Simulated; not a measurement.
# Ge2W (I4/mmm): equation of state

How stiff is Ge2W in PBEsol, and what volume does it want? The cell is scaled to several volumes.

Everything below comes from runs of the program. Logs are shortened: lines on timing, memory, paths and dates and some standing lists are left out, and cuts for length are marked.

### Step 1. Starting point

Symmetry: I4/mmm, No. 139, tetragonal system. The conventional cell has a = 3.320 Å, b = 3.320 Å, c = 8.192 Å, α = 90.00°, β = 90.00°, γ = 90.00°. W (site symmetry 4/mmm) is surrounded by 10 Ge at 2.72 to 2.73 Å. Around Ge (site symmetry 4mm) lie 5 Ge at 2.72 to 2.73 Å and 5 W at 2.72 to 2.73 Å.

### Step 2. Single point, PBEsol, 14.15 Å³/atom (volume scaled by 0.94)

Input file input.yaml:

```yaml
crystal:
  lattice:
    - [-1.6261129405, 1.6261129405, 4.0123847013]
    - [1.6261129405, -1.6261129405, 4.0123847013]
    - [1.6261129405, 1.6261129405, -4.0123847013]
  atoms:
    - { symbol: W, position: [0.0, 0.0, 0.0] }
    - { symbol: Ge, position: [0.6667, 0.6667, 0.0] }
    - { symbol: Ge, position: [0.3333, 0.3333, 0.0] }
hamiltonian:
  xc: pbesol
  pseudopotentials: { kind: paw }
kpoints:
  mp_grid: { grid: [11, 11, 11] }
scf:
  occupations: { method: fermi_dirac, width: 0.05 }
output:
  forces: true
  stress: true
  eigenvalues: true
```

Potentials or basis: built-in PAW.

The run is started by

```bash
$ dft run input.yaml --threads 2 --pin off --max-ram 5632MiB --backend cpu --events-out ev --progress --plain --runs-dir out
```

Log:

```text
Warning: RAYON_NUM_THREADS=2 ignored (pool sized by the plan → 2); use --threads N
basis.fft_grid_basis auto: the FFT boxes are laid along the combinations [[1, 0, 1], [0, 1, 1], [0, 0, 1]] of the cell's own vectors, 3.252, 3.252 and 4.625 Å long. The dense box has 24×24×32 points. Along the cell's own vectors, as sized, it would have 32×32×32, 1.78 times as many. Of the 16 symmetry operations that the crystal satisfies within crystal.symmetry.tolerance (time reversal apart; of a slab, those that keep its plane) the dense box along the cell's own vectors carries 16, and the one as laid loses 12 of those. basis.fft_grid_basis: typed keeps the cell's own vectors: state it where this run's energies or levels are differenced outside the engine with another run's, or held beside a run that keeps those vectors.
Engine: dft, aarch64-unknown-linux-gnu
Pseudopotentials: kind: paw
Pseudopotential: W, paw, valence charge 14, recommended cutoff 420 eV (normal), W.paw
Pseudopotential: Ge, paw, valence charge 14, recommended cutoff 420 eV (normal), Ge.paw
Functional definition: PBEsol
  exchange = pbesol_x
  correlation = pbesol_c
Crystal: 3 atoms, lattice volume = 42.439 Å³
Basis set: ecut = 420 eV, 849 PW (Γ), FFT grids on a1+a3, a2+a3, a3, exchange–correlation on 48×48×64 points (8 copies of the dense FFT grid, shifted against one another)
Bands: 26, of which v1, the nominal top of the filled ones, is band 21 counted from 1 (20 counted from 0)
Symmetry: 16 space group operations
Space group: I4/mmm (ITA 139), of the structure as read, at distance tolerance 3.5e-5 Å
k-points: 126 of 1331
Non-local potential: W, projectors of the file, l = 0: 3, l = 1: 2, l = 2: 2, l = 3: 1
Non-local potential: Ge, projectors of the file, l = 0: 2, l = 1: 2, l = 2: 3, l = 3: 1
PAW form: soft (Blöchl's): semilocal exchange-correlation on the pseudo side does not see the compensation charge
PAW frozen core: W, regenerated for the run's functional, and the local potential with it (the file was generated under x = pbe(κ = 0.804, μ = 0.2195149727645171), c = pbe(β = 0.06672455060314922))
PAW frozen core: Ge, regenerated for the run's functional, and the local potential with it (the file was generated under x = pbe(κ = 0.804, μ = 0.2195149727645171), c = pbe(β = 0.06672455060314922))
PAW one-centre angular grid: W, 590 points (default); XC on 64 Gauss nodes
PAW one-centre angular grid: Ge, 590 points (default); XC on 64 Gauss nodes
Initial density: superposition of atomic densities (neutral atoms: chi_scale 0, normalization atom), corrected by the library's trained network
Initial wavefunctions: pseudopotential atomic-orbital guess
Functional: x = pbesol(κ = 0.804, μ = 0.12345679012345678), c = pbesol(β = 0.046)
SCF iter   1: F=—  HF=-18763.566931 eV  |F-HF|=—  |Δ(HF+E_count)|=         —  Δρ=3.55e-3  dr2=3.21e-3  ethr=1.77e-3  ⟨swp⟩=5.7  Hψ=14925  notcnv=0
preconditioner: auto → Kerker (q_TF=auto, 2.724 Å⁻¹)  [metal: Δε(μ)=0.034 eV  Ē_g=20.238 eV  σ=0.050 eV  W_gap=0.17  n_scr=10 (ndim 8)  ℏωp=33.2 eV  f_vac=0.000  D(μ)=0.71/eV (n_scr^D=2)]
SCF iter   2: F=—  HF=-18763.565923 eV  |F-HF|=—  |Δ(HF+E_count)|=   1.01e-3  Δρ=1.88e-3  dr2=6.23e-4  ethr=7.64e-6  ⟨swp⟩=2.0  Hψ=5662  notcnv=0
SCF iter   3: F=—  HF=-18763.565954 eV  |F-HF|=—  |Δ(HF+E_count)|=   3.16e-5  Δρ=9.91e-4  dr2=2.14e-4  ethr=1.48e-6  ⟨swp⟩=1.0  Hψ=3217  notcnv=0
SCF iter   4: F=—  HF=-18763.565941 eV  |F-HF|=—  |Δ(HF+E_count)|=   1.33e-5  Δρ=1.08e-4  dr2=3.68e-6  ethr=5.09e-7  ⟨swp⟩=2.3  Hψ=4421  notcnv=0
SCF iter   5: F=—  HF=-18763.565929 eV  |F-HF|=—  |Δ(HF+E_count)|=   1.19e-5  Δρ=2.91e-5  dr2=3.09e-7  ethr=8.75e-9  ⟨swp⟩=2.0  Hψ=5074  notcnv=0
SCF iter   6: F=-18763.565929 eV  HF=-18763.565929 eV  |F-HF|=1.11e-8  |Δ(HF+E_count)|=   1.84e-7  Δρ=7.08e-6  dr2=2.33e-8  ethr=2.38e-10  ⟨swp⟩=5.9  Hψ=13004  notcnv=0
SCF 1 converged in 6 iterations: F = -18763.565929 eV  dr2 = 2.33e-8
SCF converged after 6 iterations
Free energy (F): -18763.565929 eV
Harris-Foulkes:  -18763.565929 eV  (|F-HF|=1.11e-8)
Internal energy: -18763.559828 eV  (E = F + TS)
E sigma→0 (E₀):  -18763.562879 eV
Entropy (-TS):   -0.006101 eV (-2.034 meV/atom)
Fermi energy:    19.032384 eV
--- Per-component energies (eV) ---
  E_band       = -147.663155
  E_kinetic    = 684.254146
  E_local      = -4316.726671  (includes V_loc(G=0)·N_el)
  E_nonlocal   = 846.914888
  E_hartree    = 1885.178317
  E_xc         = -420.286836
  E_vxc        = -374.943757  (∫ρ·V_xc dr)
  E_paw        = -12396.741400  (= ΣΔE_a)
  E_vpaw       = -757.520605  (= ΣTr[D̂ρ^β])
  E_aug_tail   = 0.000502  (compensation charges beyond the density's cutoff)
  E_ewald      = -5048.210439
  E_core_change = 2.057665  (= ΣΔE_core)
  E_smearing   = -0.006101  (= −TS)
  E_closure    = -0.000000  (closes the sum)
  Σ components = -18763.565929   (vs F -18763.565929, Δ=0.00e0)
--- Forces (eV/Å), atoms counted from 1 ---
  atom   1  W     -0.00000000     0.00000000     0.00000000
  atom   2  Ge     0.00000000    -0.00000000    -0.51992173
  atom   3  Ge     0.00000000     0.00000000     0.51992173
  max |Σ_I F_I| component: 6.94e-18 eV/Å
--- Stress (GPa, compression-positive) ---
       10.541357       0.000000       0.000000
        0.000000      10.541357       0.000000
       -0.000000       0.000000      11.905023
  P = ⅓ Tr σ = 10.9959 GPa (109.959 kbar)
--- Band table (eV; the first three rows and the last of 126) ---
  k-point 0: bands = ["-54.8371", "-19.1629", "-19.0964", "-19.0964", "-5.8698", "-5.8664", "-5.8036", "-5.7994", "-5.7994", "-5.7687", "-5.7360", "-5.7360", "-5.7357", "-5.6772", "4.2757", "12.3068", "14.1702", "15.9224", "16.1932", "16.1932", "19.8348", "21.4799", "22.7593", "22.7593", "23.3226", "23.6127"]
  k-point 1: bands = ["-54.8361", "-19.1598", "-19.1111", "-19.1096", "-5.8730", "-5.8589", "-5.8088", "-5.8081", "-5.7984", "-5.7593", "-5.7485", "-5.7377", "-5.7220", "-5.6744", "4.5395", "12.5533", "13.6535", "15.6502", "15.9907", "16.8424", "18.7559", "20.9511", "22.5631", "22.8782", "23.2454", "23.5435"]
  k-point 2: bands = ["-54.8334", "-19.1519", "-19.1491", "-19.1449", "-5.8892", "-5.8423", "-5.8200", "-5.8120", "-5.7917", "-5.7559", "-5.7461", "-5.7444", "-5.7117", "-5.6656", "5.3057", "12.9718", "13.1232", "14.5192", "16.2152", "16.8649", "17.3520", "20.8407", "22.7241", "23.0050", "23.0454", "23.4031"]
  k-point 125: bands = ["-54.8365", "-19.1730", "-19.1118", "-19.0951", "-5.9084", "-5.8742", "-5.8635", "-5.8464", "-5.8376", "-5.7298", "-5.7046", "-5.6950", "-5.6838", "-5.6743", "6.3808", "7.8113", "15.3211", "16.3854", "17.9043", "18.3080", "18.4477", "18.6115", "20.1929", "22.8628", "23.4698", "26.1885"]
```

It took 3.8 s on 2 threads of Arm Neoverse V1, shared host; peak memory 0.4 GiB.

What came out:

| Property | Result |
| --- | --- |
| Free energy | -18763.5659 eV |
| Pressure | 11.0 GPa |
| Largest force | 0.520 eV/Å |
| Band gap on the k mesh | none (metal or under the smearing width) |

Caveat: the cell's inner coordinates are idealised or old, which leaves forces on the atoms; the PAW data sets come from PBE, with cores solved anew for the run's functional, which leaves a small shift of forces and pressure.

### Step 3. Single point, PBEsol, 14.45 Å³/atom (volume scaled by 0.96)

input.yaml: that of step 2 with these lines changed.

```diff
@@ -2,5 +2,5 @@
   lattice:
-    - [-1.6261129405, 1.6261129405, 4.0123847013]
-    - [1.6261129405, -1.6261129405, 4.0123847013]
-    - [1.6261129405, 1.6261129405, -4.0123847013]
+    - [-1.6375648174, 1.6375648174, 4.0406418626]
+    - [1.6375648174, -1.6375648174, 4.0406418626]
+    - [1.6375648174, 1.6375648174, -4.0406418626]
   atoms:
```

Potentials or basis: built-in PAW.

The run is started by

```bash
$ dft run input.yaml --threads 2 --pin off --max-ram 5632MiB --backend cpu --events-out ev --progress --plain --runs-dir out
```

It took 3.9 s on 2 threads of Arm Neoverse V1, shared host; peak memory 0.4 GiB.

The run converged. Its results:

```yaml
Free_energy: -18763.6137 eV
Pressure: 6.1 GPa
Largest_force: 0.553 eV/Å
Band_gap_on_the_k_mesh: none (metal or under the smearing width)
```

Caveat: the cell's inner coordinates are idealised or old, which leaves forces on the atoms; the PAW data sets come from PBE, with cores solved anew for the run's functional, which leaves a small shift of forces and pressure.

### Step 4. Single point, PBEsol, 14.75 Å³/atom (volume scaled by 0.98)

input.yaml: that of step 3 with these lines changed.

```diff
@@ -2,5 +2,5 @@
   lattice:
-    - [-1.6375648174, 1.6375648174, 4.0406418626]
-    - [1.6375648174, -1.6375648174, 4.0406418626]
-    - [1.6375648174, 1.6375648174, -4.0406418626]
+    - [-1.6488587247, 1.6488587247, 4.0685092388]
+    - [1.6488587247, -1.6488587247, 4.0685092388]
+    - [1.6488587247, 1.6488587247, -4.0685092388]
   atoms:
```

The run is started by

```bash
$ dft run input.yaml --threads 2 --pin off --max-ram 5632MiB --backend cpu --events-out ev --progress --plain --runs-dir out
```

Run time: 3.9 s. Hardware: 2 threads of Arm Neoverse V1, shared host; peak memory 0.4 GiB.

Results (log left out):

```
Free energy            : -18763.6353 eV
Pressure               : 1.7 GPa
Largest force          : 0.583 eV/Å
Band gap on the k mesh : none (metal or under the smearing width)
```

Caveat: the cell's inner coordinates are idealised or old, which leaves forces on the atoms; the PAW data sets come from PBE, with cores solved anew for the run's functional, which leaves a small shift of forces and pressure.

### Step 5. Single point, PBEsol, 15.05 Å³/atom

input.yaml: that of step 4 with these lines changed.

```diff
@@ -2,5 +2,5 @@
   lattice:
-    - [-1.6488587247, 1.6488587247, 4.0685092388]
-    - [1.6488587247, -1.6488587247, 4.0685092388]
-    - [1.6488587247, 1.6488587247, -4.0685092388]
+    - [-1.66, 1.66, 4.096]
+    - [1.66, -1.66, 4.096]
+    - [1.66, 1.66, -4.096]
   atoms:
@@ -20 +20,5 @@
   eigenvalues: true
+  write_density: true
+  write_potential: true
+  elf: true
+  volumetric_format: npy
```

The run is started by

```bash
$ dft run input.yaml --threads 2 --pin off --max-ram 5632MiB --backend cpu --events-out ev --progress --plain --runs-dir out
```

It took 5.7 s on 2 threads of Arm Neoverse V1, shared host; peak memory 0.42 GiB.

Results (log left out):

| Property | Result |
| --- | --- |
| Free energy | -18763.6335 eV |
| Pressure | -2.2 GPa |
| Largest force | 0.610 eV/Å |
| Band gap on the k mesh | none (metal or under the smearing width) |

Caveat: the cell's inner coordinates are idealised or old, which leaves forces on the atoms; the PAW data sets come from PBE, with cores solved anew for the run's functional, which leaves a small shift of forces and pressure.

### Step 6. Single point, PBEsol, 15.35 Å³/atom (volume scaled by 1.02)

input.yaml: that of step 5 with these lines changed.

```diff
@@ -2,5 +2,5 @@
   lattice:
-    - [-1.66, 1.66, 4.096]
-    - [1.66, -1.66, 4.096]
-    - [1.66, 1.66, -4.096]
+    - [-1.6709936979, 1.6709936979, 4.1231266184]
+    - [1.6709936979, -1.6709936979, 4.1231266184]
+    - [1.6709936979, 1.6709936979, -4.1231266184]
   atoms:
@@ -20,5 +20 @@
   eigenvalues: true
-  write_density: true
-  write_potential: true
-  elf: true
-  volumetric_format: npy
```

Potentials or basis: built-in PAW.

The run is started by

```bash
$ dft run input.yaml --threads 2 --pin off --max-ram 5632MiB --backend cpu --events-out ev --progress --plain --runs-dir out
```

Wall time 3.9 s (2 threads of Arm Neoverse V1, shared host); peak memory 0.4 GiB.

The run converged. Its results:

* Free energy: -18763.6109 eV
* Pressure: -5.7 GPa
* Largest force: 0.635 eV/Å
* Band gap on the k mesh: none (metal or under the smearing width)

Caveat: the cell's inner coordinates are idealised or old, which leaves forces on the atoms; the PAW data sets come from PBE, with cores solved anew for the run's functional, which leaves a small shift of forces and pressure.

### Step 7. Single point, PBEsol, 15.65 Å³/atom (volume scaled by 1.04)

input.yaml: that of step 6 with these lines changed.

```diff
@@ -2,5 +2,5 @@
   lattice:
-    - [-1.6709936979, 1.6709936979, 4.1231266184]
-    - [1.6709936979, -1.6709936979, 4.1231266184]
-    - [1.6709936979, 1.6709936979, -4.1231266184]
+    - [-1.6818446103, 1.6818446103, 4.149900918]
+    - [1.6818446103, -1.6818446103, 4.149900918]
+    - [1.6818446103, 1.6818446103, -4.149900918]
   atoms:
```

The run is started by

```bash
$ dft run input.yaml --threads 2 --pin off --max-ram 5632MiB --backend cpu --events-out ev --progress --plain --runs-dir out
```

It took 3.9 s on 2 threads of Arm Neoverse V1, shared host; peak memory 0.41 GiB.

The run converged. Its results:

```yaml
Free_energy: -18763.5696 eV
Pressure: -8.8 GPa
Largest_force: 0.657 eV/Å
Band_gap_on_the_k_mesh: none (metal or under the smearing width)
```

Caveat: the cell's inner coordinates are idealised or old, which leaves forces on the atoms; the PAW data sets come from PBE, with cores solved anew for the run's functional, which leaves a small shift of forces and pressure.

### Step 8. Single point, PBEsol, 15.95 Å³/atom (volume scaled by 1.06)

input.yaml: that of step 7 with these lines changed.

```diff
@@ -2,5 +2,5 @@
   lattice:
-    - [-1.6818446103, 1.6818446103, 4.149900918]
-    - [1.6818446103, -1.6818446103, 4.149900918]
-    - [1.6818446103, 1.6818446103, -4.149900918]
+    - [-1.6925572852, 1.6925572852, 4.1763341206]
+    - [1.6925572852, -1.6925572852, 4.1763341206]
+    - [1.6925572852, 1.6925572852, -4.1763341206]
   atoms:
@@ -20 +20,5 @@
   eigenvalues: true
+  write_density: true
+  write_potential: true
+  elf: true
+  volumetric_format: npy
```

The run is started by

```bash
$ dft run input.yaml --threads 2 --pin off --max-ram 5632MiB --backend cpu --events-out ev --progress --plain --runs-dir out
```

It took 6.5 s on 2 threads of Arm Neoverse V1, shared host; peak memory 0.44 GiB.

The run converged. Its results:

| Quantity | Value |
| --- | --- |
| Free energy | -18763.5119 eV |
| Pressure | -11.6 GPa |
| Largest force | 0.677 eV/Å |
| Band gap on the k mesh | none (metal or under the smearing width) |

Caveat: the cell's inner coordinates are idealised or old, which leaves forces on the atoms; the PAW data sets come from PBE, with cores solved anew for the run's functional, which leaves a small shift of forces and pressure.

### Step 9. Equation of state, PBEsol

Potentials or basis: built-in PAW.

No new run: the results of the series are fitted here.

What came out:

- Equilibrium volume: 14.87 Å³/atom
- Bulk modulus at fixed shape and positions: 195 GPa
- Pressure derivative of the bulk modulus: 4.7

Energy against volume, from the lowest point:
| volume (Å³/atom) | energy (meV/atom) |
| --- | --- |
| 14.146 | 23.13 |
| 14.447 | 7.19 |
| 14.748 | 0.00 |
| 15.049 | 0.60 |
| 15.350 | 8.16 |
| 15.651 | 21.90 |
| 15.952 | 41.15 |

Caveat: the cell was scaled at fixed shape and fractional positions, which overstates the stiffness of a crystal with free parameters, most of all of layers and chains; the cell's inner coordinates are idealised or old, which leaves forces on the atoms. The run has no spin-orbit coupling, so splittings on W are missing.
